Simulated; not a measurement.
# The series with 7 electrons, N to Lr⁹⁶⁺

What does a rising nuclear charge do to the levels of a fixed set of electrons? The series is run ion by ion, each ion in its NIST ground configuration.

The numbers are computed with a radial shooting solver on a logarithmic mesh, Libxc functionals (scalar-relativistic Kohn-Sham, PBE, spin-polarised, spherical densities, finite nucleus; open shells are filled with parallel spins first), except any that are marked as measured or tabulated.

## 1. The system

| Property | Result |
| --- | --- |
| electrons | 7 |
| ions | N, P⁸⁺, V¹⁶⁺, Ga²⁴⁺, Ag⁴⁰⁺, Cs⁴⁸⁺, Eu⁵⁶⁺, Lu⁶⁴⁺, Au⁷²⁺, Fr⁸⁰⁺, Am⁸⁸⁺, Lr⁹⁶⁺ |
| configuration | NIST ground configuration of each |

## 2. N, [He] 2s2 2p3

Input:

```text
Z 7
configuration [He] 2s2 2p3
relativity scalar-relativistic
functional pbe,pbe
spin polarised
nucleus finite rms 2.5582 fm
c 137.035999084
```

## 3. P⁸⁺, [He] 2s2 2p3

Input:

```text
Z 15
configuration [He] 2s2 2p3 3s0 3p0 3d0
relativity scalar-relativistic
functional pbe,pbe
spin polarised
nucleus finite rms 3.1889 fm
c 137.035999084
```

## 4. V¹⁶⁺, [He] 2s2 2p3

Input:

```text
Z 23
configuration [He] 2s2 2p3 3s0 3p0 3d0
relativity scalar-relativistic
functional pbe,pbe
spin polarised
nucleus finite rms 3.6002 fm
c 137.035999084
```

## 5. Ga²⁴⁺, [He] 2s2 2p3

Input:

```text
Z 31
configuration [He] 2s2 2p3 3s0 3p0 3d0
relativity scalar-relativistic
functional pbe,pbe
spin polarised
nucleus finite rms 3.9973 fm
c 137.035999084
```

## 6. Ag⁴⁰⁺, [He] 2s2 2p3

Input:

```text
Z 47
configuration [He] 2s2 2p3 3s0 3p0 3d0
relativity scalar-relativistic
functional pbe,pbe
spin polarised
nucleus finite rms 4.5454 fm
c 137.035999084
```

## 7. Cs⁴⁸⁺, [He] 2s2 2p3

Input:

```text
Z 55
configuration [He] 2s2 2p3 3s0 3p0 3d0
relativity scalar-relativistic
functional pbe,pbe
spin polarised
nucleus finite rms 4.8041 fm
c 137.035999084
```

## 8. Eu⁵⁶⁺, [He] 2s2 2p3

Input:

```text
Z 63
configuration [He] 2s2 2p3 3s0 3p0 3d0
relativity scalar-relativistic
functional pbe,pbe
spin polarised
nucleus finite rms 5.1115 fm
c 137.035999084
```

## 9. Lu⁶⁴⁺, [He] 2s2 2p3

Input:

```text
Z 71
configuration [He] 2s2 2p3 3s0 3p0 3d0
relativity scalar-relativistic
functional pbe,pbe
spin polarised
nucleus finite rms 5.37 fm
c 137.035999084
```

## 10. Au⁷²⁺, [He] 2s2 2p3

Input:

```text
Z 79
configuration [He] 2s2 2p3 3s0 3p0 3d0
relativity scalar-relativistic
functional pbe,pbe
spin polarised
nucleus finite rms 5.4371 fm
c 137.035999084
```

## 11. Fr⁸⁰⁺, [He] 2s2 2p3

Input:

```text
Z 87
configuration [He] 2s2 2p3 3s0 3p0 3d0
relativity scalar-relativistic
functional pbe,pbe
spin polarised
nucleus finite rms 5.6951 fm
c 137.035999084
```

## 12. Am⁸⁸⁺, [He] 2s2 2p3

Input:

```text
Z 95
configuration [He] 2s2 2p3 3s0 3p0 3d0
relativity scalar-relativistic
functional pbe,pbe
spin polarised
nucleus finite rms 5.9048 fm
c 137.035999084
```

## 13. Lr⁹⁶⁺, [He] 2s2 2p3

Input:

```text
Z 103
configuration [He] 2s2 2p3 3s0 3p0 3d0
relativity scalar-relativistic
functional pbe,pbe
spin polarised
nucleus finite rms 5.9465 fm
c 137.035999084
```

What does the calculation give? Wanted: for each run, ion; E; ε(1s down); ε(2s up); ε(2s down); ε(2p up); ε(2p down, empty); <r>(2p up).

As calculated:

```csv
ion,E (hartree),ε(1s down) (eV),ε(2s up) (eV),ε(2s down) (eV),ε(2p up) (eV),"ε(2p down, empty) (eV)",<r>(2p up) (bohr)
N,-54.56778,-382.66,-19.877,-15.304,-8.299,-4.129,1.435
P⁸⁺,-306.27108,-2344.3,-389.48,-374.99,-347.92,-331.55,0.4223
V¹⁶⁺,-769.44460,-6079.5,-1204.0,-1179.9,-1127.8,-1099.3,0.2505
Ga²⁴⁺,-1448.73608,-11626.7,-2473.8,-2439.8,-2350.7,-2310.1,0.1777
Ag⁴⁰⁺,-3487.05880,-28435,-6462.1,-6407.6,-6157.3,-6092.2,0.1115
Cs⁴⁸⁺,-4869.3398,-39904,-9244.1,-9178.8,-8763.9,-8686.2,0.09353
Eu⁵⁶⁺,-6515.6411,-53615,-12613.0,-12536.2,-11859.3,-11768.8,0.08026
Lu⁶⁴⁺,-8448.9679,-69781,-16634.8,-16545.9,-15462.3,-15358.8,0.07003
Au⁷²⁺,-10699.9215,-88683,-21399,-21297,-19595.0,-19478.1,0.06188
Fr⁸⁰⁺,-13308.9579,-110700,-27028,-26912,-24283,-24153,0.05520
Am⁸⁸⁺,-16332.1145,-136359,-33694,-33563,-29556,-29412,0.04962
Lr⁹⁶⁺,-19849.6288,-166420,-41650,-41502,-35449,-35289,0.04488
```

**Reading.** Between N and Lr⁹⁶⁺, 2p up binds 4271 times more strongly and its mean radius falls by a factor 32.0. The order of these tabulated levels, which need not hold every outer shell, does not change along the series.

Timing: 12 timed runs behind this needed 0.11 to 0.12 s of wall time each (median 0.11 s), on one thread (processor not recorded).
